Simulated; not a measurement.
**Al2InN3: interstitial N**

Aim: put interstitial N into a supercell of Al2InN3 (Cmc2_1 host), relax it, and see where its spin, its levels and any extra charge sit.

Computed with an electronic-structure code (DFT PBE, scalar-relativistic, plane waves, PAW, unless a step's input says otherwise).

### 1 Starting point

Symmetry: Cmc2_1, No. 36, orthorhombic system. Conventional cell: a = 9.760 Å, b = 5.611 Å, c = 5.199 Å, α = 90.00°, β = 90.00°, γ = 90.00°. Around Al (site symmetry 1) lie 4 N at 1.89 to 1.90 Å. Around In (site symmetry m) lie 4 N at 2.16 to 2.19 Å. Around N (site symmetry 1) lie 3 Al at 1.89 to 1.90 Å and 1 In at 2.16 Å. N (site symmetry m) has 2 Al at 1.89 Å and 2 In at 2.17 to 2.19 Å in its first shell of neighbours.

Coordinates:

```cif
data_structure
_symmetry_space_group_name_H-M 'Cmc2_1'
_symmetry_Int_Tables_number 36
_cell_length_a 9.7600
_cell_length_b 5.6110
_cell_length_c 5.1995
_cell_angle_alpha 90.000
_cell_angle_beta 90.000
_cell_angle_gamma 90.000
_cell_volume 284.74
loop_
_atom_site_label
_atom_site_type_symbol
_atom_site_symmetry_multiplicity
_atom_site_Wyckoff_symbol
_atom_site_fract_x
_atom_site_fract_y
_atom_site_fract_z
_atom_site_occupancy
Al1 Al 8 b 0.67172 0.83682 0.00837 1
In1 In 4 a 0.50000 0.32192 0.01362 1
N1 N 8 b 0.68528 0.85170 0.64420 1
N2 N 4 a 0.50000 0.29809 0.59324 1
```

The runs take a perfect supercell of 48 atoms; the defect goes to fractional position (0.333, 0.500, 0.083).

### 2 The perfect supercell

File input.yaml:

```yaml
crystal:
  lattice:
    - [4.880019, 2.805515, 5.199462]
    - [4.880019, -2.805515, -5.199462]
    - [-4.880019, 8.416545, -5.199462]
  atoms:
    - { symbol: Al, position: [0.751217, 0.175908, 0.583683] }
    - { symbol: Al, position: [0.501217, 0.675908, 0.833683] }
    - { symbol: Al, position: [0.251217, 0.175908, 0.083683] }
    - { symbol: Al, position: [0.001217, 0.675908, 0.333683] }
    - { symbol: Al, position: [0.157774, 0.332465, 0.833683] }
    - { symbol: Al, position: [0.407774, 0.832465, 0.583683] }
    - { symbol: Al, position: [0.657774, 0.332465, 0.333683] }
    - { symbol: Al, position: [0.907774, 0.832465, 0.083683] }
    - { symbol: Al, position: [0.869596, 0.582465, 0.795504] }
    - { symbol: Al, position: [0.119596, 0.082465, 0.545504] }
    - { symbol: Al, position: [0.369596, 0.582465, 0.295504] }
    - { symbol: Al, position: [0.619596, 0.082465, 0.045504] }
    - { symbol: Al, position: [0.213039, 0.925908, 0.795504] }
    - { symbol: Al, position: [0.463039, 0.425908, 0.545504] }
    - { symbol: Al, position: [0.713039, 0.925908, 0.295504] }
    - { symbol: Al, position: [0.963039, 0.425908, 0.045504] }
    - { symbol: In, position: [0.835638, 0.006808, 0.842446] }
    - { symbol: In, position: [0.085638, 0.506808, 0.592446] }
    - { symbol: In, position: [0.335638, 0.006808, 0.342446] }
    - { symbol: In, position: [0.585638, 0.506808, 0.092446] }
    - { symbol: In, position: [0.532553, 0.256808, 0.789362] }
    - { symbol: In, position: [0.032553, 0.256808, 0.289362] }
    - { symbol: In, position: [0.782553, 0.756808, 0.539362] }
    - { symbol: In, position: [0.282553, 0.756808, 0.039362] }
    - { symbol: "N", position: [0.348381, 0.007382, 0.9852] }
    - { symbol: "N", position: [0.848381, 0.007382, 0.4852] }
    - { symbol: "N", position: [0.598381, 0.507382, 0.7352] }
    - { symbol: "N", position: [0.098381, 0.507382, 0.2352] }
    - { symbol: "N", position: [0.977817, 0.636818, 0.9852] }
    - { symbol: "N", position: [0.227817, 0.136818, 0.7352] }
    - { symbol: "N", position: [0.477817, 0.636818, 0.4852] }
    - { symbol: "N", position: [0.727817, 0.136818, 0.2352] }
    - { symbol: "N", position: [0.954518, 0.386818, 0.711901] }
    - { symbol: "N", position: [0.704518, 0.886818, 0.961901] }
    - { symbol: "N", position: [0.454518, 0.386818, 0.211901] }
    - { symbol: "N", position: [0.204518, 0.886818, 0.461901] }
    - { symbol: "N", position: [0.075082, 0.257382, 0.961901] }
    - { symbol: "N", position: [0.325082, 0.757382, 0.711901] }
    - { symbol: "N", position: [0.575082, 0.257382, 0.461901] }
    - { symbol: "N", position: [0.825082, 0.757382, 0.211901] }
    - { symbol: "N", position: [0.702645, 0.296619, 0.999264] }
    - { symbol: "N", position: [0.202645, 0.296619, 0.499264] }
    - { symbol: "N", position: [0.952645, 0.796619, 0.749264] }
    - { symbol: "N", position: [0.452645, 0.796619, 0.249264] }
    - { symbol: "N", position: [0.625737, 0.046619, 0.672355] }
    - { symbol: "N", position: [0.375737, 0.546619, 0.922355] }
    - { symbol: "N", position: [0.125737, 0.046619, 0.172355] }
    - { symbol: "N", position: [0.875737, 0.546619, 0.422355] }
basis:
  ecutwfc: 420
  fft_grid_basis: typed
kpoints:
  mp_grid: { grid: [2, 2, 2] }
hamiltonian:
  xc: pbe
  pseudopotentials: { kind: paw }
scf:
  occupations: { method: gaussian, width: 0.05 }
output:
  forces: true
  stress: false
  eigenvalues: true
  bader: false
  write_density: true
  volumetric_format: npy
```

Launch:

```sh
$ dft run input.yaml --threads 4 --pin off --max-ram 10240MiB --backend cpu --events-out ev --progress --plain --runs-dir out
```

Output, cut to the lines that bear on the results:

```text
Warning: the atoms were moved onto the symmetric positions of the space group found under crystal.symmetry.tolerance 1.0e-5 (fractional; no operation is sought that the atoms, as they stand in a round, miss by more than twice it, and no atom is moved by as much as it), and the run uses [...]
Warning: RAYON_NUM_THREADS=4 ignored (pool sized by the plan → 4); use --threads N
[...]
Pseudopotentials: kind: paw
Pseudopotential: Al, paw, valence charge 3, recommended cutoff 420 eV (normal), Al.paw
Pseudopotential: In, paw, valence charge 13, recommended cutoff 420 eV (normal), In.paw
Pseudopotential: N, paw, valence charge 5, recommended cutoff 420 eV (normal), N.paw
Functional definition: PBE
[...]
Crystal: 48 atoms, lattice volume = 569.485 Å³
[...]
SCF iter   1: F=—  HF=-62640.261084 eV  |F-HF|=—  |Δ(HF+E_count)|=         —  Δρ=1.66e-3  dr2=1.36e-2  ethr=1.77e-3  ⟨swp⟩=6.0  Hψ=4563  notcnv=0  defer=80
[...]
SCF iter   6: F=-62640.264689 eV  HF=-62640.264689 eV  |F-HF|=3.22e-9  |Δ(HF+E_count)|=   1.48e-7  Δρ=2.08e-6  dr2=2.56e-8  ethr=3.68e-11  ⟨swp⟩=9.3  Hψ=4045  notcnv=0
[...]
SCF converged after 6 iterations
Free energy (F): -62640.264689 eV
[...]
E sigma→0 (E₀):  -62640.264689 eV
Fermi energy:    9.367941 eV
[...]
--- Forces (eV/Å), atoms counted from 1 ---
  atom   1  Al    -0.00337848     0.00795583     0.00301428
  atom   2  Al    -0.00337848     0.00795583     0.00301428
  atom   3  Al    -0.00337848     0.00795583     0.00301428
  atom   4  Al    -0.00337848     0.00795583     0.00301428
  atom   5  Al     0.00337848     0.00795583     0.00301428
  atom   6  Al     0.00337848     0.00795583     0.00301428
  atom   7  Al     0.00337848     0.00795583     0.00301428
  atom   8  Al     0.00337848     0.00795583     0.00301428
[...]
--- Band table (eV; the first three rows and the last of 6) ---
[...]
```

Wall time 9.1 s (4 threads of Intel Xeon Platinum 8259CL at 2.50GHz (Skylake/Cascade Lake), shared host); peak memory 2.6 GiB.

### 3 Relaxing the defect cell

Atoms within 3.2 Å of the site are nudged at random by about 0.03 Å, and the nearest get small starting moments, so that symmetry and spin can break.

File input.yaml:

```yaml
crystal:
  lattice:
    - [4.880019, 2.805515, 5.199462]
    - [4.880019, -2.805515, -5.199462]
    - [-4.880019, 8.416545, -5.199462]
  atoms:
    - { symbol: Al, position: [0.751217, 0.175908, 0.583683] }
    - { symbol: Al, position: [0.501217, 0.675908, 0.833683] }
    - { symbol: Al, position: [0.2575395661, 0.1756526891, 0.0806334739] }
    - { symbol: Al, position: [0.001217, 0.675908, 0.333683] }
    - { symbol: Al, position: [0.1588391761, 0.3374063843, 0.8356684696] }
    - { symbol: Al, position: [0.407774, 0.832465, 0.583683] }
    - { symbol: Al, position: [0.657774, 0.332465, 0.333683] }
    - { symbol: Al, position: [0.907774, 0.832465, 0.083683] }
    - { symbol: Al, position: [0.869596, 0.582465, 0.795504] }
    - { symbol: Al, position: [0.119596, 0.082465, 0.545504] }
    - { symbol: Al, position: [0.3629280873, 0.5835804879, 0.290738187] }
    - { symbol: Al, position: [0.619596, 0.082465, 0.045504] }
    - { symbol: Al, position: [0.213039, 0.925908, 0.795504] }
    - { symbol: Al, position: [0.463039, 0.425908, 0.545504] }
    - { symbol: Al, position: [0.713039, 0.925908, 0.295504] }
    - { symbol: Al, position: [0.9619459757, 0.4257589259, 0.0481451477] }
    - { symbol: In, position: [0.835638, 0.006808, 0.842446] }
    - { symbol: In, position: [0.085638, 0.506808, 0.592446] }
    - { symbol: In, position: [0.335638, 0.006808, 0.342446] }
    - { symbol: In, position: [0.5909964009, 0.5132765427, 0.0924717835], spin: 0.5 }
    - { symbol: In, position: [0.532553, 0.256808, 0.789362] }
    - { symbol: In, position: [0.032553, 0.256808, 0.289362] }
    - { symbol: In, position: [0.782553, 0.756808, 0.539362] }
    - { symbol: In, position: [0.2775573516, 0.7598188162, 0.0402332276] }
    - { symbol: "N", position: [0.348381, 0.007382, 0.9852] }
    - { symbol: "N", position: [0.848381, 0.007382, 0.4852] }
    - { symbol: "N", position: [0.598381, 0.507382, 0.7352] }
    - { symbol: "N", position: [0.0952102269, 0.5099906267, 0.2348712059] }
    - { symbol: "N", position: [0.9773411388, 0.6318779688, 0.981078043] }
    - { symbol: "N", position: [0.227817, 0.136818, 0.7352] }
    - { symbol: "N", position: [0.477817, 0.636818, 0.4852] }
    - { symbol: "N", position: [0.727817, 0.136818, 0.2352] }
    - { symbol: "N", position: [0.954518, 0.386818, 0.711901] }
    - { symbol: "N", position: [0.704518, 0.886818, 0.961901] }
    - { symbol: "N", position: [0.4546355317, 0.3897306055, 0.2131760983], spin: 0.5 }
    - { symbol: "N", position: [0.204518, 0.886818, 0.461901] }
    - { symbol: "N", position: [0.0751350148, 0.2472370176, 0.9583332088] }
    - { symbol: "N", position: [0.325082, 0.757382, 0.711901] }
    - { symbol: "N", position: [0.575082, 0.257382, 0.461901] }
    - { symbol: "N", position: [0.825082, 0.757382, 0.211901] }
    - { symbol: "N", position: [0.702645, 0.296619, 0.999264] }
    - { symbol: "N", position: [0.202645, 0.296619, 0.499264] }
    - { symbol: "N", position: [0.952645, 0.796619, 0.749264] }
    - { symbol: "N", position: [0.4519874116, 0.7917491161, 0.2515616682] }
    - { symbol: "N", position: [0.625737, 0.046619, 0.672355] }
    - { symbol: "N", position: [0.3804321398, 0.5447711982, 0.922591227], spin: 0.5 }
    - { symbol: "N", position: [0.125737, 0.046619, 0.172355] }
    - { symbol: "N", position: [0.875737, 0.546619, 0.422355] }
    - { symbol: "N", position: [0.3345987858, 0.5007943348, 0.0816431672], spin: 0.5 }
magnetization:
  spin_polarized: true
basis:
  ecutwfc: 420
  fft_grid_basis: typed
kpoints:
  mp_grid: { grid: [2, 2, 2] }
hamiltonian:
  xc: pbe
  pseudopotentials: { kind: paw }
scf:
  occupations: { method: gaussian, width: 0.05 }
output:
  forces: true
  stress: false
  eigenvalues: false
  bader: false
  write_density: false
  volumetric_format: npy
  populations: true
relax:
  adjacent_minimum: "off"
  max_steps: 30
  f_tol: 0.05
```

Launch:

```sh
$ dft run input.yaml --threads 4 --pin off --max-ram 10240MiB --backend cpu --events-out ev --progress --plain --runs-dir out
```

Output:

```text
settings of this run that can trade accuracy for cost: output.eigenvalues: false. Do not mix this run's numbers with those of runs without the same settings; the input reference describes each key
Warning: RAYON_NUM_THREADS=4 ignored (pool sized by the plan → 4); use --threads N
Engine: dft, x86_64-unknown-linux-gnu
Pseudopotentials: kind: paw
Pseudopotential: Al, paw, valence charge 3, recommended cutoff 420 eV (normal), Al.paw
Pseudopotential: In, paw, valence charge 13, recommended cutoff 420 eV (normal), In.paw
Pseudopotential: N, paw, valence charge 5, recommended cutoff 420 eV (normal), N.paw
Functional definition: PBE
  parameter kappa = 0.804
  parameter beta = 0.06672455060314922
  exchange = pbe_x(kappa = kappa, mu = beta*pi^2/3)
  correlation = pbe_c(beta = beta)
Crystal: 49 atoms, lattice volume = 569.485 Å³
Basis set: ecut = 420 eV, 11113 PW (Γ), exchange–correlation on 108×108×150 points (8 copies of the dense FFT grid, shifted against one another)
Bands: 189, of which v1, the nominal top of the filled ones, is band 139 counted from 1 (138 counted from 0)
Symmetry: 1 space group operations
Space group: P1 (ITA 1), of the structure as read, at distance tolerance 8.3e-5 Å
Magnetic group: BNS 1.1 (UNI 1), of the structure as read, at distance tolerance 8.3e-5 Å
k-points: 8
Non-local potential: Al, projectors of the file, l = 0: 2, l = 1: 2, l = 2: 1
Non-local potential: In, projectors of the file, l = 0: 2, l = 1: 2, l = 2: 2, l = 3: 2
Non-local potential: N, projectors of the file, l = 0: 2, l = 1: 2, l = 2: 1
PAW form: soft (Blöchl's): semilocal exchange-correlation on the pseudo side does not see the compensation charge
PAW one-centre angular grid: Al, 110 points (default); XC on 64 Gauss nodes
PAW one-centre angular grid: In, 590 points (default); XC on 64 Gauss nodes
PAW one-centre angular grid: N, 110 points (default); XC on 64 Gauss nodes
Initial density: superposition of atomic densities (chi_scale 0.1, normalization cell, long waves kept (reshape's long-wave potential 0.22 eV rms))
Starting moments: Σ|m| = 2 μB on 4 of 49 sites
Initial wavefunctions: pseudopotential atomic-orbital guess
Functional: x = pbe(κ = 0.804, μ = 0.2195149727645171), c = pbe(β = 0.06672455060314922)
SCF iter   1: F=—  HF=-63040.855694 eV  |F-HF|=—  |Δ(HF+E_count)|=         —  Δρ=6.01e-2 (↑5.78e-2 ↓6.01e-2)  dr2=9.18e1  dr2_m=5.32e-1  M=1.000 μB ∫|m|=1.163 μB  β_m=0.30  ethr=3.10e-3  ⟨swp⟩=6.0  Hψ=12060  notcnv=0  defer=168
preconditioner: auto → Resta (q_TF=auto, 2.419 Å⁻¹)  ε∞=4.0  [insulator: Δε(μ)=0.199 eV  Ē_g=15.028 eV  σ=0.050 eV  W_gap=0.99  n_scr=134 (ndim 8)  ℏωp=25.9 eV  f_vac=0.000  D(μ)=0.10/eV (n_scr^D=0)  ε∞_Penn≈4.0]
spin=Collinear: Resta preconditioning applied to the charge; magnetization (m = ρ↑ − ρ↓) channel mixes plain (no charge-response kernel on spin).
SCF iter   2: F=—  HF=-63021.530944 eV  |F-HF|=—  |Δ(HF+E_count)|=    1.93e1  Δρ=3.11e-2 (↑3.02e-2 ↓3.11e-2)  dr2=2.24e1  dr2_m=2.63e-1  M=1.000 μB ∫|m|=1.123 μB  β_m=0.30  ethr=3.10e-3  ⟨swp⟩=2.9  Hψ=6080  notcnv=0  defer=698
SCF iter   3: F=—  HF=-63016.151926 eV  |F-HF|=—  |Δ(HF+E_count)|=    5.38e0  Δρ=1.66e-2 (↑1.62e-2 ↓1.66e-2)  dr2=3.07e0  dr2_m=1.38e-1  M=1.000 μB ∫|m|=1.109 μB  β_m=0.30  ethr=3.10e-3  ⟨swp⟩=3.0  Hψ=5695  notcnv=0  defer=702
SCF iter   4: F=—  HF=-63015.691089 eV  |F-HF|=—  |Δ(HF+E_count)|=   4.61e-1  Δρ=6.45e-3 (↑6.39e-3 ↓6.45e-3)  dr2=3.60e-1  dr2_m=7.79e-2  M=1.000 μB ∫|m|=1.103 μB  β_m=0.30  ethr=1.11e-3  ⟨swp⟩=2.9  Hψ=4057  notcnv=0  defer=702
SCF iter   5: F=—  HF=-63015.734568 eV  |F-HF|=—  |Δ(HF+E_count)|=   4.35e-2  Δρ=3.64e-3 (↑3.64e-3 ↓3.24e-3)  dr2=4.35e-2  dr2_m=4.42e-2  M=1.000 μB ∫|m|=1.098 μB  β_m=0.30  ethr=1.30e-4  ⟨swp⟩=2.8  Hψ=4398  notcnv=0  defer=698
SCF iter   6: F=—  HF=-63015.756743 eV  |F-HF|=—  |Δ(HF+E_count)|=   2.22e-2  Δρ=2.44e-3 (↑2.44e-3 ↓2.41e-3)  dr2=1.26e-2  dr2_m=2.58e-2  M=1.000 μB ∫|m|=1.095 μB  β_m=0.30  ethr=1.57e-5  ⟨swp⟩=2.1  Hψ=5424  notcnv=0  defer=694
[... 117 lines left out ...]
    - { symbol: In, position: [0.6022257631498736, 0.5175136682939503, 0.07020324933294454] }
    - { symbol: In, position: [0.5303812811551686, 0.2572939575408709, 0.7817781693961354] }
    - { symbol: In, position: [0.03633998157784249, 0.2605109762837847, 0.28695001305568063] }
    - { symbol: In, position: [0.7793478268655529, 0.7574912944339275, 0.5368036062599018] }
    - { symbol: In, position: [0.2850882790908369, 0.7565330359693118, 0.04043058685986595] }
    - { symbol: N, position: [0.3478948155660962, 0.009467870743257778, 0.9843544897709062] }
    - { symbol: N, position: [0.848865220450152, 0.008584704395416726, 0.48392318035846005] }
    - { symbol: N, position: [0.5980988123330866, 0.5121381261160698, 0.7330963520874565] }
    - { symbol: N, position: [0.08788808256128092, 0.5096253724690017, 0.23151619619158842] }
    - { symbol: N, position: [0.977549737981112, 0.6374898158570024, 0.9829956166467584] }
    - { symbol: N, position: [0.22795905644760273, 0.13891163382149782, 0.732663345763533] }
    - { symbol: N, position: [0.47609078451230424, 0.6448854421522032, 0.48540522266373065] }
    - { symbol: N, position: [0.7310450290174749, 0.1391971286512222, 0.23399943336873974] }
    - { symbol: N, position: [0.9552005724380733, 0.3886046362469096, 0.7102946527673294] }
    - { symbol: N, position: [0.7007251588129328, 0.8864778823817521, 0.9602766102587157] }
    - { symbol: N, position: [0.439819857838286, 0.36056244311367625, 0.2586605425901867] }
    - { symbol: N, position: [0.20144732458451642, 0.8897717128131852, 0.45790663835726786] }
    - { symbol: N, position: [0.0624320142478893, 0.24878869481743954, 0.9508584198735006] }
    - { symbol: N, position: [0.3224030044576322, 0.7627608229128664, 0.7083291031525739] }
    - { symbol: N, position: [0.5811738310719706, 0.2578245851282555, 0.47145564890487374] }
    - { symbol: N, position: [0.8252327991684234, 0.7634528788954987, 0.21042782077032698] }
    - { symbol: N, position: [0.7038513307162386, 0.2920342176017318, 0.9911893911508298] }
    - { symbol: N, position: [0.20299711614391946, 0.29972515368848773, 0.4972095107689952] }
    - { symbol: N, position: [0.9518456365096163, 0.797232813316129, 0.7465743775907168] }
    - { symbol: N, position: [0.45122256552212603, 0.8092611865235869, 0.25296182376903503] }
    - { symbol: N, position: [0.6237377414592501, 0.04644359603946609, 0.6708070160300008] }
    - { symbol: N, position: [0.36926693700794366, 0.5518121047282099, 0.9128435141335539] }
    - { symbol: N, position: [0.12013019225214448, 0.04655009032192717, 0.16739780468938517] }
    - { symbol: N, position: [0.874771378579973, 0.5486796502384376, 0.42192652519004215] }
    - { symbol: N, position: [0.4034694815486468, 0.4307119229503384, 0.15006421763080363] }
--- Löwdin populations: 49 sites ---
  site symbol       q [e]    m [muB]
     0     Al      1.9267    -0.0002
     1     Al      1.9369    -0.0001
     2     Al      1.8873     0.0029
     3     Al      1.9224     0.0002
     4     Al      1.9173    -0.0008
     5     Al      1.9243     0.0020
     6     Al      1.9321     0.0045
     7     Al      1.9348     0.0029
     8     Al      1.9287     0.0001
     9     Al      1.9305    -0.0000
    10     Al      1.8979    -0.0096
    11     Al      1.9226    -0.0000
    12     Al      1.9231     0.0004
    13     Al      1.9232    -0.0006
    14     Al      1.9283    -0.0004
    15     Al      1.9221    -0.0010
    16     In     12.0573     0.0060
    17     In     12.0507     0.0010
    18     In     12.0378     0.0033
    19     In     12.0766     0.0044
    20     In     12.0531     0.0000
    21     In     12.0488    -0.0011
    22     In     12.0522    -0.0008
    23     In     12.0477     0.0003
    24      N      5.9867    -0.0004
    25      N      5.9870     0.0004
    26      N      5.9800     0.0003
    27      N      5.9922    -0.0014
    28      N      5.9812     0.0001
    29      N      5.9850    -0.0000
    30      N      5.9833     0.0190
    31      N      5.9884     0.0027
    32      N      5.9868     0.0006
    33      N      5.9847     0.0007
    34      N      5.5498     0.4131
    35      N      5.9900     0.0026
    36      N      5.9791     0.0442
    37      N      5.9904     0.0019
    38      N      5.9943     0.0082
    39      N      5.9797     0.0153
    40      N      5.9348     0.0014
    41      N      5.9341    -0.0000
    42      N      5.9406     0.0008
    43      N      5.9306     0.0219
    44      N      5.9482     0.0049
    45      N      5.9423    -0.0004
    46      N      5.9393     0.0400
    47      N      5.9403     0.0090
    48      N      5.5244     0.3857
  spilling = 0.005215 (of n_electrons = 277.000000)
settings of this run that can trade accuracy for cost: output.eigenvalues: false. Do not mix this run's numbers with those of runs without the same settings; the input reference describes each key
```

It took 5.4 min on 4 threads of Intel Xeon Platinum 8259CL at 2.50GHz (Skylake/Cascade Lake), shared host; peak memory 3.2 GiB.

```
step  energy from step 1 (eV)  largest force component (eV/Å)
   1                    0.000                           3.505
   2                   -1.203                           1.270
   3                   -1.919                           2.519
   4                   -2.575                           2.701
   5                   -3.130                           1.172
   6                   -3.417                           3.128
   7                   -3.736                           0.526
   8                   -3.792                           0.216
   9                   -3.794                           0.169
  10                   -3.802                           0.040
  11                   -3.802                           0.041
```

[end of part 1 of 3]
